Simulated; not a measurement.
# Rb6Zn: what a guessed cell relaxes into, part 3 of 3

The task: take a trial cell of Rb6Zn to zero force and stress.

DFT PBE, scalar-relativistic, plane waves, PAW. The steps go on from the part before.

**5. Relaxation repeated from the relaxed cell**

input.yaml

```yaml
crystal:
  lattice:
    - [11.3341764537, 0.0, 0.0]
    - [0.0, 11.3341764537, 0.0]
    - [0.0, 0.0, 11.3341764537]
  atoms:
    - { symbol: Rb, position: [0.1979733423, 0.5, 0.5] }
    - { symbol: Rb, position: [0.5, 0.5, 0.8020266577] }
    - { symbol: Rb, position: [0.5, 0.5, 0.1979733423] }
    - { symbol: Rb, position: [0.5, 0.1979733423, 0.5] }
    - { symbol: Rb, position: [0.5, 0.8020266577, 0.5] }
    - { symbol: Rb, position: [0.8020266577, 0.5, 0.5] }
    - { symbol: Zn, position: [0.0, 0.0, 0.0] }
basis:
  ecutwfc: 420
kpoints:
  mp_grid: { grid: [4, 4, 4] }
hamiltonian:
  xc: pbe
scf:
  occupations: { method: gaussian, width: 0.1 }
output:
  forces: true
  stress: true
  eigenvalues: true
  write_density: true
  write_potential: true
  elf: true
  volumetric_format: npy
relax:
  adjacent_minimum: "off"
  f_tol: 0.01
  max_steps: 80
  cell: { stress_tol: 0.05 }
```

Launch:

```
> dft run input.yaml --threads 1 --pin off --max-ram 2560MiB --backend cpu --events-out ev --progress --plain --runs-dir out
```

Standard output (excerpt; [...] marks lines left out):

```text
Warning: RAYON_NUM_THREADS=1 ignored (pool sized by the plan → 1); use --threads N
[...]
Pseudopotentials: kind: paw
Pseudopotential: Rb, paw, valence charge 9, recommended cutoff 420 eV (normal), Rb.paw
Pseudopotential: Zn, paw, valence charge 12, recommended cutoff 420 eV (normal), Zn.paw
Functional definition: PBE
[...]
Crystal: 7 atoms, lattice volume = 1456.029 Å³
Basis set: ecut = 420 eV, 28425 PW (Γ), exchange–correlation on 160×160×160 points (8 copies of the dense FFT grid, shifted against one another)
[...]
WARN: The input density's exchange-correlation potential varies sharply where the density is thin. Do not read a vacuum level from v_tot or v_xc, or from such a field of the output density. On a cell that repeats whose density bears no net charge and no dipole along the vacuum's axis use [...]
  F+E_penalty+E_count = -22920.35018013 eV   max|allowed force component| = 2.924e-4 eV/Å   (the final SCF, on the basis selected at the relaxed cell)
  cell:  # Å, volume = 1456.0286 Å³
    - [11.3341764537, 0.0, 0.0]
    - [0.0, 11.3341764537, 0.0]
    - [0.0, 0.0, 11.3341764537]
  atoms:
    - { symbol: Rb, position: [0.1979733423, 0.5, 0.5] }
    - { symbol: Rb, position: [0.5, 0.5, 0.8020266577] }
    - { symbol: Rb, position: [0.5, 0.5, 0.1979733423] }
    - { symbol: Rb, position: [0.5, 0.1979733423, 0.5] }
    - { symbol: Rb, position: [0.5, 0.8020266577, 0.5] }
    - { symbol: Rb, position: [0.8020266577, 0.5, 0.5] }
    - { symbol: Zn, position: [0.0, 0.0, 0.0] }
```

Wall time 1.7 min (1 thread of Intel Xeon Platinum 8259CL at 2.50GHz (Skylake/Cascade Lake), shared host); peak memory 1.4 GiB.

Relaxation path:

```
step  energy from step 1 (eV/cell)  largest force component (eV/Å)  pressure (GPa)  volume (Å³)
   1                        0.0000                          0.0003            0.01      1456.03
   2                        0.0000                          0.0003            0.01      1456.03
```

Step 1 is the start. Step 2 repeats the geometry before it on a plane-wave basis chosen anew for that cell, so its energy need not be comparable with the rows above.

|  | before | after | change |
| --- | --- | --- | --- |
| a (Å) | 11.334 | 11.334 | 0.0 % |
| b (Å) | 11.334 | 11.334 | 0.0 % |
| c (Å) | 11.334 | 11.334 | 0.0 % |
| volume (Å³/atom) | 208.00 | 208.00 | 0.0 % |
| shortest distance (Å) | 4.488 | 4.488 | 0.0 % |
| space group (0.01 Å) | Pm-3m | Pm-3m | same |

Forces and stress were held to the start's 48 operations: a distortion of lower symmetry was not tested.

Density in a lattice plane of the grid's cell (edges 11.33 and 11.33 Å, at 0.500 of the third edge), which holds Rb.

Ten even steps from ' ' (0.00 e/Å³) to '@' (2.09 e/Å³):
```
                                                
                      ......                    
                    ..##@@##..                  
                    --@@**@@--                  
                    ..**@@**..                  
                        ..                      
                                                
        ....                          ....      
      ::%%@@++..                  ..++@@%%::    
      ++@@**@@::                  ::@@**@@++    
      ::%%@@++..                  ..++@@%%::    
        ....                          ....      
                                                
                        ..                      
                    ..**@@**..                  
                    --@@**@@--                  
                    ..##@@##..                  
                      ......                    
                                                
                                                
```
Columns run along the first of these edges and rows up along the second, over one cell in 24 and 20 even steps from the bottom left corner. Atoms in the plane (fractional): Rb at (0.20, 0.50), Rb at (0.50, 0.80), Rb at (0.50, 0.20), Rb at (0.80, 0.50).

ELF in the same plane.

Values, 12 rows by 12 columns:
```
0.00 0.01 0.06 0.34 0.12 0.13 0.46 0.13 0.12 0.34 0.06 0.01
0.06 0.06 0.13 0.26 0.04 0.82 0.47 0.82 0.04 0.26 0.13 0.06
0.50 0.34 0.26 0.40 0.05 0.73 0.82 0.73 0.05 0.40 0.26 0.34
0.71 0.12 0.04 0.05 0.27 0.06 0.13 0.06 0.27 0.05 0.04 0.12
0.38 0.13 0.82 0.73 0.06 0.37 0.29 0.37 0.06 0.73 0.82 0.13
0.21 0.46 0.47 0.82 0.13 0.29 0.33 0.29 0.13 0.82 0.47 0.46
0.38 0.13 0.82 0.73 0.06 0.37 0.29 0.37 0.06 0.73 0.82 0.13
0.71 0.12 0.04 0.05 0.27 0.06 0.13 0.06 0.27 0.05 0.04 0.12
0.50 0.34 0.26 0.40 0.05 0.73 0.82 0.73 0.05 0.40 0.26 0.34
0.06 0.06 0.13 0.26 0.04 0.82 0.47 0.82 0.04 0.26 0.13 0.06
0.00 0.01 0.06 0.34 0.12 0.13 0.46 0.13 0.12 0.34 0.06 0.01
0.00 0.00 0.06 0.50 0.71 0.38 0.21 0.38 0.71 0.50 0.06 0.00
```
Columns run along the first of these edges and rows up along the second, over one cell in 12 and 12 even steps from the bottom left corner. Atoms in the plane (fractional): Rb at (0.20, 0.50), Rb at (0.50, 0.80), Rb at (0.50, 0.20), Rb at (0.80, 0.50).

Both are smooth fields of the valence electrons: close to the nuclei they are not physical.

**6. Outcome**

The summary covers parts 1 to 3. Changes of volume or cell count from the first structure of part 1.

```
                              quantity                                                                         value
symmetry at the end (tolerance 0.05 Å)                                                   space group Pm-3m (No. 221)
                     conventional cell  a = 11.334 Å, b = 11.334 Å, c = 11.334 Å, α = 90.00°, β = 90.00°, γ = 90.00°
                                volume                                                                208.00 Å³/atom
              energy over the elements                                                                 +0.40 eV/atom
                       gap on the mesh                                                                  none (metal)
```

In words: The space group Pm-3m (No. 221) is kept, and the volume per atom grows by 474.4 % from the first guess. The formation energy is positive, so the separate elements lie lower. No finished test with a distortion of lower symmetry is shown, so the end may be a saddle point.
